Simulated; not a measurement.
# Ge2Sb2Te5: interstitial F, part 2 of 4

Aim: put interstitial F into a supercell of Ge2Sb2Te5 (Cm host), relax it, and see where its spin, its levels and any extra charge sit.

DFT PBE, scalar-relativistic, plane waves, PAW. Earlier steps stand in the parts before.

## 3. Relaxing the defect cell

Atoms within 3.2 Å of the site are nudged at random by about 0.03 Å, and the nearest get small starting moments, so that symmetry and spin can break.

Input file input.yaml:

```yaml
crystal:
  lattice:
    - [6.847295, 0.0, 6.847609]
    - [-6.830977, 6.132012, 6.847609]
    - [-6.830977, -6.132012, 6.847609]
  atoms:
    - { symbol: Ge, position: [0.497343, 0.756851, 0.756851] }
    - { symbol: Ge, position: [0.497343, 0.256851, 0.256851] }
    - { symbol: Ge, position: [0.997343, 0.756851, 0.256851] }
    - { symbol: Ge, position: [0.997343, 0.256851, 0.756851] }
    - { symbol: Ge, position: [0.284287, 0.951771, 0.951771] }
    - { symbol: Ge, position: [0.284287, 0.451771, 0.451771] }
    - { symbol: Ge, position: [0.784287, 0.951771, 0.451771] }
    - { symbol: Ge, position: [0.784287, 0.451771, 0.951771] }
    - { symbol: Sb, position: [0.11187, 0.152741, 0.152741] }
    - { symbol: Sb, position: [0.11187, 0.652741, 0.652741] }
    - { symbol: Sb, position: [0.61187, 0.152741, 0.652741] }
    - { symbol: Sb, position: [0.61187, 0.652741, 0.152741] }
    - { symbol: Sb, position: [0.401708, 0.343082, 0.843082] }
    - { symbol: Sb, position: [0.3961906225, 0.8421702702, 0.3425512638], spin: 0.5 }
    - { symbol: Sb, position: [0.901708, 0.343082, 0.343082] }
    - { symbol: Sb, position: [0.901708, 0.843082, 0.843082] }
    - { symbol: Te, position: [0.399959, 0.098579, 0.098579] }
    - { symbol: Te, position: [0.399959, 0.598579, 0.598579] }
    - { symbol: Te, position: [0.899959, 0.098579, 0.598579] }
    - { symbol: Te, position: [0.899959, 0.598579, 0.098579] }
    - { symbol: Te, position: [0.206519, 0.801642, 0.801642] }
    - { symbol: Te, position: [0.206519, 0.301642, 0.301642] }
    - { symbol: Te, position: [0.706519, 0.801642, 0.301642] }
    - { symbol: Te, position: [0.706519, 0.301642, 0.801642] }
    - { symbol: Te, position: [0.008324, 0.999056, 0.999056] }
    - { symbol: Te, position: [0.008324, 0.499056, 0.499056] }
    - { symbol: Te, position: [0.5148436419, 1.0031763881, 0.4960804155], spin: 0.5 }
    - { symbol: Te, position: [0.508324, 0.499056, 0.999056] }
    - { symbol: Te, position: [0.295288, 0.700412, 0.200412] }
    - { symbol: Te, position: [0.295288, 0.200412, 0.700412] }
    - { symbol: Te, position: [0.795288, 0.700412, 0.700412] }
    - { symbol: Te, position: [0.795288, 0.200412, 0.200412] }
    - { symbol: Te, position: [0.0973584733, 0.8948527515, 0.3943654217], spin: 0.5 }
    - { symbol: Te, position: [0.094702, 0.395866, 0.895866] }
    - { symbol: Te, position: [0.594702, 0.895866, 0.895866] }
    - { symbol: Te, position: [0.594702, 0.395866, 0.395866] }
    - { symbol: F, position: [0.2455452844, 0.9136621552, 0.4166091579], spin: 0.5 }
magnetization:
  spin_polarized: true
basis:
  ecutwfc: 420
  fft_grid_basis: typed
kpoints:
  mp_grid: { grid: [1, 1, 1] }
hamiltonian:
  xc: pbe
  pseudopotentials: { kind: paw }
scf:
  occupations: { method: gaussian, width: 0.05 }
output:
  forces: true
  stress: false
  eigenvalues: false
  bader: false
  write_density: false
  volumetric_format: npy
  populations: true
relax:
  adjacent_minimum: "off"
  max_steps: 30
  f_tol: 0.05
```

Started as:

```bash
$ dft run input.yaml --threads 8 --pin off --max-ram 16384MiB --backend cpu --events-out ev --progress --plain --runs-dir out
```

The log of the run:

```text
settings of this run that can trade accuracy for cost: output.eigenvalues: false. Do not mix this run's numbers with those of runs without the same settings; the input reference describes each key
Warning: RAYON_NUM_THREADS=8 ignored (pool sized by the plan → 8); use --threads N
Engine: dft, aarch64-unknown-linux-gnu
Pseudopotentials: kind: paw
Pseudopotential: Ge, paw, valence charge 14, recommended cutoff 420 eV (normal), Ge.paw
Pseudopotential: Sb, paw, valence charge 15, recommended cutoff 420 eV (normal), Sb.paw
Pseudopotential: Te, paw, valence charge 16, recommended cutoff 420 eV (normal), Te.paw
Pseudopotential: F, paw, valence charge 7, recommended cutoff 420 eV (normal), F.paw
Functional definition: PBE
  parameter kappa = 0.804
  parameter beta = 0.06672455060314922
  exchange = pbe_x(kappa = kappa, mu = beta*pi^2/3)
  correlation = pbe_c(beta = beta)
Crystal: 37 atoms, lattice volume = 1148.691 Å³
Basis set: ecut = 420 eV, 22449 PW (Γ), exchange–correlation on 144×160×160 points (8 copies of the dense FFT grid, shifted against one another)
Bands: 337, of which v1, the nominal top of the filled ones, is band 280 counted from 1 (279 counted from 0)
Symmetry: 1 space group operations
Space group: P1 (ITA 1), of the structure as read, at distance tolerance 1.0e-4 Å
Magnetic group: BNS 1.1 (UNI 1), of the structure as read, at distance tolerance 1.0e-4 Å
k-points: 1
Non-local potential: Ge, projectors of the file, l = 0: 2, l = 1: 2, l = 2: 3, l = 3: 1
Non-local potential: Sb, projectors of the file, l = 0: 2, l = 1: 2, l = 2: 2, l = 3: 2
Non-local potential: Te, projectors of the file, l = 0: 2, l = 1: 2, l = 2: 2, l = 3: 2
Non-local potential: F, projectors of the file, l = 0: 2, l = 1: 2, l = 2: 1
PAW form: soft (Blöchl's): semilocal exchange-correlation on the pseudo side does not see the compensation charge
PAW one-centre angular grid: Ge, 590 points (default); XC on 64 Gauss nodes
PAW one-centre angular grid: Sb, 590 points (default); XC on 64 Gauss nodes
PAW one-centre angular grid: Te, 590 points (default); XC on 64 Gauss nodes
PAW one-centre angular grid: F, 110 points (default); XC on 64 Gauss nodes
Initial density: superposition of atomic densities (chi_scale 0.1, normalization cell, long waves kept (reshape's long-wave potential 0.86 eV rms))
Starting moments: Σ|m| = 2 μB on 4 of 37 sites
Initial wavefunctions: pseudopotential atomic-orbital guess
Functional: x = pbe(κ = 0.804, μ = 0.2195149727645171), c = pbe(β = 0.06672455060314922)
SCF iter   1: F=—  HF=-226673.977867 eV  |F-HF|=—  |Δ(HF+E_count)|=         —  Δρ=6.66e-2 (↑6.66e-2 ↓5.79e-2)  dr2=4.78e2  dr2_m=7.08e-1  M=0.529 μB ∫|m|=0.705 μB  β_m=0.30  ethr=3.10e-3  ⟨swp⟩=6.0  Hψ=2684  notcnv=0  defer=25
preconditioner: auto → Kerker (q_TF=auto, 2.420 Å⁻¹)  [metal: Δε(μ)=0.046 eV  Ē_g=8.323 eV  σ=0.050 eV  W_gap=0.49  n_scr=272 (ndim 8)  ℏωp=15.4 eV  f_vac=0.041  D(μ)=22.61/eV (n_scr^D=134)]
spin=Collinear: Kerker preconditioning applied to the charge; magnetization (m = ρ↑ − ρ↓) channel mixes plain (no charge-response kernel on spin).
SCF iter   2: F=—  HF=-226646.062034 eV  |F-HF|=—  |Δ(HF+E_count)|=    2.79e1  Δρ=2.01e-2 (↑1.85e-2 ↓2.01e-2)  dr2=8.37e1  dr2_m=4.14e-1  M=0.164 μB ∫|m|=0.323 μB  β_m=0.30  ethr=3.10e-3  ⟨swp⟩=5.0  Hψ=1354  notcnv=0  defer=100
SCF iter   3: F=—  HF=-226641.210137 eV  |F-HF|=—  |Δ(HF+E_count)|=    4.85e0  Δρ=1.23e-2 (↑1.22e-2 ↓1.23e-2)  dr2=4.85e1  dr2_m=2.05e-1  M=0.343 μB ∫|m|=0.449 μB  β_m=0.30  ethr=3.10e-3  ⟨swp⟩=2.0  Hψ=1071  notcnv=0  defer=100
SCF iter   4: F=—  HF=-226635.430925 eV  |F-HF|=—  |Δ(HF+E_count)|=    5.78e0  Δρ=8.87e-3 (↑8.87e-3 ↓6.15e-3)  dr2=7.18e0  dr2_m=1.12e-1  M=0.322 μB ∫|m|=0.403 μB  β_m=0.30  ethr=3.10e-3  ⟨swp⟩=5.5  Hψ=1563  notcnv=0  defer=101
SCF iter   5: F=—  HF=-226634.723846 eV  |F-HF|=—  |Δ(HF+E_count)|=   7.07e-1  Δρ=6.16e-3 (↑6.16e-3 ↓4.69e-3)  dr2=3.58e0  dr2_m=5.99e-2  M=0.384 μB ∫|m|=0.434 μB  β_m=0.30  ethr=1.28e-3  ⟨swp⟩=6.0  Hψ=915  notcnv=0  defer=92
SCF iter   6: F=—  HF=-226634.165536 eV  |F-HF|=—  |Δ(HF+E_count)|=   5.58e-1  Δρ=5.25e-3 (↑3.74e-3 ↓5.25e-3)  dr2=8.98e-1  dr2_m=3.18e-2  M=0.136 μB ∫|m|=0.209 μB  β_m=0.30  ethr=6.41e-4  ⟨swp⟩=5.0  Hψ=1591  notcnv=0  defer=92
SCF iter   7: F=—  HF=-226634.015111 eV  |F-HF|=—  |Δ(HF+E_count)|=   1.50e-1  Δρ=2.14e-3 (↑1.78e-3 ↓2.14e-3)  dr2=3.36e-1  dr2_m=1.58e-2  M=0.322 μB ∫|m|=0.364 μB  β_m=0.30  ethr=1.61e-4  ⟨swp⟩=3.5  Hψ=1179  notcnv=0  defer=92
SCF iter   8: F=—  HF=-226633.991608 eV  |F-HF|=—  |Δ(HF+E_count)|=   2.35e-2  Δρ=1.59e-3 (↑1.59e-3 ↓1.20e-3)  dr2=1.35e-1  dr2_m=8.25e-3  M=0.341 μB ∫|m|=0.382 μB  β_m=0.30  ethr=6.02e-5  ⟨swp⟩=3.0  Hψ=1178  notcnv=0  defer=92
SCF iter   9: F=—  HF=-226633.993738 eV  |F-HF|=—  |Δ(HF+E_count)|=   2.13e-3  Δρ=1.21e-3 (↑1.21e-3 ↓7.98e-4)  dr2=5.62e-2  dr2_m=4.48e-3  M=0.410 μB ∫|m|=0.449 μB  β_m=0.30  ethr=2.41e-5  ⟨swp⟩=2.0  Hψ=780  notcnv=0  defer=92
SCF iter  10: F=—  HF=-226633.995243 eV  |F-HF|=—  |Δ(HF+E_count)|=   1.50e-3  Δρ=6.24e-4 (↑5.81e-4 ↓6.24e-4)  dr2=1.93e-2  dr2_m=2.43e-3  M=0.427 μB ∫|m|=0.469 μB  β_m=0.30  ethr=1.01e-5  ⟨swp⟩=2.0  Hψ=1232  notcnv=0  defer=92
SCF iter  11: F=—  HF=-226633.998209 eV  |F-HF|=—  |Δ(HF+E_count)|=   2.97e-3  Δρ=4.49e-4 (↑4.49e-4 ↓3.50e-4)  dr2=4.30e-3  dr2_m=1.30e-3  M=0.431 μB ∫|m|=0.476 μB  β_m=0.30  ethr=3.46e-6  ⟨swp⟩=2.0  Hψ=1141  notcnv=0  defer=92
Mixer restart at iter 11: flushing history
spin-set hold released at iteration 11 (site moments contracting): the magnetisation degrees of freedom join the quasi-Newton model from the next iteration; the mixer history was flushed
SCF iter  12: F=—  HF=-226633.998841 eV  |F-HF|=—  |Δ(HF+E_count)|=   6.33e-4  Δρ=3.38e-4 (↑3.38e-4 ↓2.78e-4)  dr2=3.42e-3  dr2_m=7.58e-4  M=0.463 μB ∫|m|=0.511 μB  β_m=0.65  ethr=7.69e-7  ⟨swp⟩=2.0  Hψ=585  notcnv=0  defer=92
preconditioner: auto → Resta (q_TF=auto, 2.420 Å⁻¹)  ε∞=4.3  [insulator: Δε(μ)=0.251 eV  Ē_g=8.482 eV  σ=0.050 eV  W_gap=0.56  n_scr=272 (ndim 8)  ℏωp=15.4 eV  f_vac=0.055  D(μ)=35.43/eV (n_scr^D=268)  ε∞_Penn≈4.3]
spin=Collinear: Resta preconditioning applied to the charge; magnetization (m = ρ↑ − ρ↓) channel mixes plain (no charge-response kernel on spin).
SCF iter  13: F=—  HF=-226634.001008 eV  |F-HF|=—  |Δ(HF+E_count)|=   2.17e-3  Δρ=1.45e-4 (↑1.45e-4 ↓1.42e-4)  dr2=5.05e-3  dr2_m=4.69e-5  M=0.532 μB ∫|m|=0.594 μB  β_m=0.57  ethr=6.11e-7  ⟨swp⟩=2.0  Hψ=865  notcnv=0  defer=92
SCF iter  14: F=—  HF=-226634.001248 eV  |F-HF|=—  |Δ(HF+E_count)|=   2.41e-4  Δρ=1.45e-4 (↑1.45e-4 ↓1.04e-4)  dr2=1.35e-3  dr2_m=1.09e-4  M=0.613 μB ∫|m|=0.679 μB  β_m=0.70  ethr=6.11e-7  ⟨swp⟩=2.0  Hψ=699  notcnv=0  defer=92
SCF iter  15: F=—  HF=-226634.001729 eV  |F-HF|=—  |Δ(HF+E_count)|=   4.81e-4  Δρ=8.95e-5 (↑8.95e-5 ↓7.80e-5)  dr2=5.11e-4  dr2_m=5.29e-5  M=0.666 μB ∫|m|=0.740 μB  β_m=0.67  ethr=2.42e-7  ⟨swp⟩=2.0  Hψ=878  notcnv=0  defer=92
SCF iter  16: F=—  HF=-226634.001989 eV  |F-HF|=—  |Δ(HF+E_count)|=   2.59e-4  Δρ=6.36e-5 (↑5.52e-5 ↓6.36e-5)  dr2=6.19e-5  dr2_m=3.38e-5  M=0.723 μB ∫|m|=0.806 μB  β_m=0.78  ethr=9.14e-8  ⟨swp⟩=2.0  Hψ=960  notcnv=0  defer=92
SCF iter  17: F=—  HF=-226634.002169 eV  |F-HF|=—  |Δ(HF+E_count)|=   1.80e-4  Δρ=6.86e-5 (↑6.86e-5 ↓5.17e-5)  dr2=5.61e-5  dr2_m=3.66e-5  M=0.769 μB ∫|m|=0.856 μB  β_m=0.89  ethr=1.11e-8  ⟨swp⟩=5.0  Hψ=1905  notcnv=0
SCF iter  18: F=—  HF=-226634.002352 eV  |F-HF|=—  |Δ(HF+E_count)|=   1.83e-4  Δρ=6.96e-5 (↑6.96e-5 ↓5.24e-5)  dr2=1.34e-4  dr2_m=3.51e-5  M=0.812 μB ∫|m|=0.901 μB  β_m=0.24  ethr=1.00e-8  ⟨swp⟩=4.0  Hψ=1876  notcnv=0
SCF iter  19: F=—  HF=-226634.002481 eV  |F-HF|=—  |Δ(HF+E_count)|=   1.29e-4  Δρ=6.75e-5 (↑6.75e-5 ↓4.37e-5)  dr2=5.99e-5  dr2_m=3.10e-5  M=0.842 μB ∫|m|=0.933 μB  β_m=0.35  ethr=1.00e-8  ⟨swp⟩=2.0  Hψ=916  notcnv=0  defer=92
SCF iter  20: F=—  HF=-226634.002735 eV  |F-HF|=—  |Δ(HF+E_count)|=   2.54e-4  Δρ=4.97e-5 (↑4.97e-5 ↓2.15e-5)  dr2=5.91e-5  dr2_m=1.20e-5  M=0.903 μB ∫|m|=1.000 μB  β_m=0.76  ethr=1.00e-8  ⟨swp⟩=5.5  Hψ=2027  notcnv=0
SCF iter  21: F=—  HF=-226634.002776 eV  |F-HF|=—  |Δ(HF+E_count)|=   4.06e-5  Δρ=4.13e-5 (↑4.13e-5 ↓3.95e-5)  dr2=1.13e-4  dr2_m=1.10e-5  M=0.952 μB ∫|m|=1.062 μB  β_m=0.88  ethr=1.00e-8  ⟨swp⟩=5.5  Hψ=2058  notcnv=0
SCF iter  22: F=—  HF=-226634.002668 eV  |F-HF|=—  |Δ(HF+E_count)|=   1.08e-4  Δρ=5.18e-5 (↑4.39e-5 ↓5.18e-5)  dr2=1.37e-4  dr2_m=1.84e-5  M=0.884 μB ∫|m|=0.975 μB  β_m=0.64  ethr=1.00e-8  ⟨swp⟩=4.0  Hψ=1356  notcnv=0  defer=92
SCF iter  23: F=—  HF=-226634.002774 eV  |F-HF|=—  |Δ(HF+E_count)|=   1.06e-4  Δρ=2.69e-5 (↑2.19e-5 ↓2.69e-5)  dr2=1.92e-5  dr2_m=5.36e-6  M=0.913 μB ∫|m|=1.009 μB  β_m=0.55  ethr=1.00e-8  ⟨swp⟩=3.0  Hψ=919  notcnv=0  defer=92
SCF iter  24: F=-226634.002812 eV  HF=-226634.002812 eV  |F-HF|=1.15e-7  |Δ(HF+E_count)|=   3.83e-5  Δρ=2.96e-6 (↑2.47e-6 ↓2.96e-6)  dr2=6.38e-7  dr2_m=5.09e-8  M=0.934 μB ∫|m|=1.035 μB  ethr=3.44e-9  ⟨swp⟩=4.5  Hψ=1728  notcnv=0
SCF 1 converged in 24 iterations: F = -226634.002812 eV  dr2 = 6.38e-7
relax step   1: F+E_penalty+E_count = -226634.00281234 eV  Δ(F+E_penalty+E_count) = +0.000e0 eV  max|allowed force component| = 3.152e1 eV/Å  Δτ_max = 0.0000 Å  (24 SCF iters, dr2 threshold 6.25e-5 eV, accepted)
[... from here on, the SCF cycles and remarks between the steps are left out, and one step in 2 is shown ...]
relax step   2: F+E_penalty+E_count = -226640.12836143 eV  Δ(F+E_penalty+E_count) = -6.126e0 eV  max|allowed force component| = 8.097e0 eV/Å  Δτ_max = 0.1944 Å  (11 SCF iters, dr2 threshold 1.00e-4 eV, accepted)
relax step   4: F+E_penalty+E_count = -226642.69846737 eV  Δ(F+E_penalty+E_count) = -7.903e-1 eV  max|allowed force component| = 5.193e-1 eV/Å  Δτ_max = 0.1948 Å  (8 SCF iters, dr2 threshold 1.00e-4 eV, accepted)
relax step   6: F+E_penalty+E_count = -226643.44032663 eV  Δ(F+E_penalty+E_count) = -2.831e-1 eV  max|allowed force component| = 6.629e-1 eV/Å  Δτ_max = 0.1950 Å  (9 SCF iters, dr2 threshold 1.59e-5 eV, accepted)
relax step   8: F+E_penalty+E_count = -226643.87939528 eV  Δ(F+E_penalty+E_count) = -1.741e-1 eV  max|allowed force component| = 4.200e-1 eV/Å  Δτ_max = 0.1949 Å  (7 SCF iters, dr2 threshold 1.00e-4 eV, accepted)
relax step  10: F+E_penalty+E_count = -226644.18827009 eV  Δ(F+E_penalty+E_count) = -1.409e-1 eV  max|allowed force component| = 2.738e-1 eV/Å  Δτ_max = 0.1949 Å  (10 SCF iters, dr2 threshold 2.06e-5 eV, accepted)
relax step  12: F+E_penalty+E_count = -226644.52641047 eV  Δ(F+E_penalty+E_count) = -1.877e-1 eV  max|allowed force component| = 2.326e-1 eV/Å  Δτ_max = 0.1959 Å  (7 SCF iters, dr2 threshold 1.00e-4 eV, accepted)
relax step  14: F+E_penalty+E_count = -226644.70283501 eV  Δ(F+E_penalty+E_count) = -5.253e-2 eV  max|allowed force component| = 2.471e-1 eV/Å  Δτ_max = 0.1972 Å  (8 SCF iters, dr2 threshold 1.22e-5 eV, accepted)
relax step  16: F+E_penalty+E_count = -226644.77774422 eV  Δ(F+E_penalty+E_count) = -4.329e-2 eV  max|allowed force component| = 1.851e-1 eV/Å  Δτ_max = 0.0931 Å  (6 SCF iters, dr2 threshold 9.75e-5 eV, accepted)
relax step  18: F+E_penalty+E_count = -226644.87276568 eV  Δ(F+E_penalty+E_count) = -5.805e-2 eV  max|allowed force component| = 2.241e-1 eV/Å  Δτ_max = 0.1974 Å  (12 SCF iters, dr2 threshold 1.51e-5 eV, accepted)
relax step  20: F+E_penalty+E_count = -226645.10811940 eV  Δ(F+E_penalty+E_count) = -1.385e-1 eV  max|allowed force component| = 3.385e-1 eV/Å  Δτ_max = 0.1945 Å  (10 SCF iters, dr2 threshold 7.81e-5 eV, accepted)
relax step  22: F+E_penalty+E_count = -226645.27767653 eV  Δ(F+E_penalty+E_count) = -6.720e-2 eV  max|allowed force component| = 2.231e-1 eV/Å  Δτ_max = 0.1943 Å  (12 SCF iters, dr2 threshold 1.00e-4 eV, accepted)
relax step  24: F+E_penalty+E_count = -226645.33267203 eV  Δ(F+E_penalty+E_count) = -2.445e-2 eV  max|allowed force component| = 9.159e-2 eV/Å  Δτ_max = 0.0514 Å  (10 SCF iters, dr2 threshold 9.28e-6 eV, accepted)
relax step  26: F+E_penalty+E_count = -226645.40173423 eV  Δ(F+E_penalty+E_count) = -2.898e-2 eV  max|allowed force component| = 1.756e-1 eV/Å  Δτ_max = 0.1364 Å  (11 SCF iters, dr2 threshold 5.62e-6 eV, accepted)
relax step  28: F+E_penalty+E_count = -226645.50397036 eV  Δ(F+E_penalty+E_count) = -4.833e-2 eV  max|allowed force component| = 1.463e-1 eV/Å  Δτ_max = 0.1132 Å  (8 SCF iters, dr2 threshold 1.75e-5 eV, accepted)
relax step  30: F+E_penalty+E_count = -226645.63327535 eV  Δ(F+E_penalty+E_count) = -7.241e-2 eV  max|allowed force component| = 1.796e-1 eV/Å  Δτ_max = 0.1991 Å  (15 SCF iters, accepted)
Step failed. What follows is not a result of the run: it is the report of the last solve that finished, which converged after 15 SCF iterations.
Magnetization: 0.5687 μB (279.7843 up, 279.2157 down)
Absolute magnetization: 0.6579 μB (∫|ρ↑−ρ↓|, with the PAW one-centre terms)
Spin contamination: 0.0007 ħ² per cell (⟨S²⟩ above its minimum at these occupations)
Per-site moments (μB) at R_I (Å): [(0.0013023542295509318, 1.1448260126668974), (0.012063163395794422, 1.0294664200159047), (0.005459892926180344, 1.1413169374256291), (0.0032300402280064137, 1.1198276458528482), (0.027166303856511132, 1.128378857905271), (0.001393022350046806, 1.1391571030006442), (0.0044999828587593445, 1.1618319680166256), (0.003253587808553273, 1.138316264914366), (0.0031252987906410998, 1.1586183414330569), (0.00794673706525973, 1.1742978922359995), (0.004017754463307203, 1.172536196504482), (-0.00027718961537886007, 1.1650574013828017), (0.004213545288880893, 1.1863845934649484), (0.0019828520487594242, 0.8526989959383967), (0.006862941624976423, 1.2239598202989075), (0.020634179391884378, 1.2179441019237511), (0.030870226011977957, 1.1471773194096087), (0.0019449265679956067, 1.1806182231247806), (0.02857007524753942, 1.2434846480647341), (0.0009636694696787547, 1.1437089163160663), (0.008698068585348906, 1.128545437412843), (0.023734237614686706, 1.112578385135648), (0.01278378293350371, 1.1413169374256291), (0.0017459034093486477, 1.1451967603074658), (0.003703620854282384, 1.128378857905271), (0.007736146673030551, 1.1391571030006442), (0.0068024071277721105, 1.1404114846713223), (0.0009277990950519644, 1.1548110275038588), (0.013809809234354242, 1.139399334141282), (0.005303691030224642, 1.1863845934649484), (0.0009785022538131994, 1.138316264914366), (0.011798592445415514, 1.1618319680166256), (0.003362941187686018, 1.168880273581623), (0.007537183652572034, 1.1198276458528482), (0.012611331074507097, 1.145870025349016), (0.004838389913929398, 1.1288092859799495), (0.0027318179914586085, 0.8526989959383967)]
Free energy (F): -226645.633275 eV
Harris-Foulkes:  -226645.633275 eV  (|F-HF|=2.10e-9)
Internal energy: -226645.612577 eV  (E = F + TS)
E sigma→0 (E₀):  -226645.622926 eV
Entropy (-TS):   -0.020698 eV (-0.559 meV/atom)
Fermi energy:    8.483413 eV
--- Per-component energies (eV) ---
  E_band       = -8109.671829
  E_kinetic    = 6337.482144
  E_local      = -61709.913522  (includes V_loc(G=0)·N_el)
  E_nonlocal   = 72.091037
  E_hartree    = 32342.579943
  E_xc         = -4272.947594
  E_vxc        = -3462.389973  (∫ρ·V_xc dr)
  E_paw        = -146158.255874  (= ΣΔE_a)
  E_vpaw       = -14032.104662  (= ΣTr[D̂ρ^β])
  E_aug_tail   = 0.000658  (compensation charges beyond the density's cutoff)
  E_ewald      = -53256.649370
  E_smearing   = -0.020698  (= −TS)
  E_closure    = -0.000000  (closes the sum)
  Σ components = -226645.633275   (vs F -226645.633275, Δ=0.00e0)
--- Forces (eV/Å), atoms counted from 1 ---
  atom   1  Ge    -0.01102886     0.06878266     0.00568280
  atom   2  Ge     0.05933694     0.03020190    -0.10220376
  atom   3  Ge    -0.17706097     0.06029047     0.07029267
  atom   4  Ge     0.11835318     0.01716461    -0.03981192
  atom   5  Ge    -0.00412959     0.01145579    -0.04172904
  atom   6  Ge     0.06881001     0.00457441     0.03351773
  atom   7  Ge    -0.01739207    -0.02781855     0.05091388
  atom   8  Ge    -0.00344179    -0.04199321    -0.02111147
  atom   9  Sb     0.01343400    -0.02262221     0.00707176
  atom  10  Sb     0.06175519    -0.06934446     0.05630415
  atom  11  Sb    -0.05160178     0.02733247    -0.09315100
  atom  12  Sb     0.05660716    -0.00992902     0.01349569
  atom  13  Sb    -0.03682883     0.08851390     0.08038690
  atom  14  Sb     0.12627846     0.08114009    -0.15063941
  atom  15  Sb    -0.04821156     0.10174068     0.01609031
  atom  16  Sb    -0.04850079     0.13623592     0.02776699
  atom  17  Te    -0.10486082    -0.08910844     0.10919345
  atom  18  Te     0.01236825    -0.09676084    -0.01676981
  atom  19  Te     0.07758620    -0.07689700    -0.01519267
  atom  20  Te    -0.03471571    -0.13070301    -0.08213083
  atom  21  Te     0.06682175    -0.02060883    -0.01437996
  atom  22  Te     0.00972889    -0.00759497    -0.04408687
  atom  23  Te     0.17964890    -0.15460397    -0.04887554
  atom  24  Te    -0.02697179    -0.03231677     0.05311098
  atom  25  Te     0.01001600     0.06388347    -0.00239250
  atom  26  Te    -0.07938690     0.10503188    -0.00804044
  atom  27  Te    -0.00767770     0.08634090     0.02889909
  atom  28  Te     0.03215111    -0.05338180     0.00371856
  atom  29  Te    -0.06496795    -0.00610138     0.07318948
  atom  30  Te     0.02745834    -0.07070358     0.00033591
  atom  31  Te     0.02123204    -0.01445371    -0.01890585
  atom  32  Te    -0.03465873     0.06446283     0.01900682
  atom  33  Te     0.00204134    -0.01313522    -0.01186315
  atom  34  Te    -0.00119382    -0.00908461     0.05835413
  atom  35  Te     0.00175085     0.00795573    -0.03725110
  atom  36  Te    -0.07286127    -0.03234223     0.01297156
  atom  37  F     -0.11988991     0.02441297     0.02825077
  max |Σ_I F_I| component: 1.83e-5 eV/Å
End of that report.
Error: geometry relaxation did not converge after 30 steps: max|allowed force component| = 1.80e-1 eV/Å (threshold 5.0e-2). Raise `relax.max_steps` over both its present limit and 30, loosen `relax.f_tol`, or start from a geometry closer to equilibrium. Where this run's directory can be resumed (`checkpoint.write`), a resume goes on for up to `relax.max_steps` more
```

It took 9.9 min on 8 threads of Arm Neoverse N1, shared host; peak memory 2.5 GiB.

| step | energy from step 1 (eV) | largest force component (eV/Å) |
| --- | --- | --- |
| 1 | 0.000 | 31.522 |
| 3 | -7.905 | 2.776 |
| 5 | -9.154 | 0.505 |
| 7 | -9.703 | 0.494 |
| 9 | -10.045 | 0.245 |
| 11 | -10.336 | 0.436 |
| 13 | -10.647 | 0.207 |
| 15 | -10.732 | 0.312 |
| 17 | -10.812 | 0.208 |
| 19 | -10.967 | 0.280 |
| 21 | -11.208 | 0.408 |
| 23 | -11.305 | 0.176 |
| 25 | -11.370 | 0.144 |
| 27 | -11.453 | 0.152 |
| 29 | -11.558 | 0.170 |

The walk ended before the forces met the tolerance; the lowest geometry on it is used below, as a partly relaxed defect.

(Continued in part 3 of 4.)
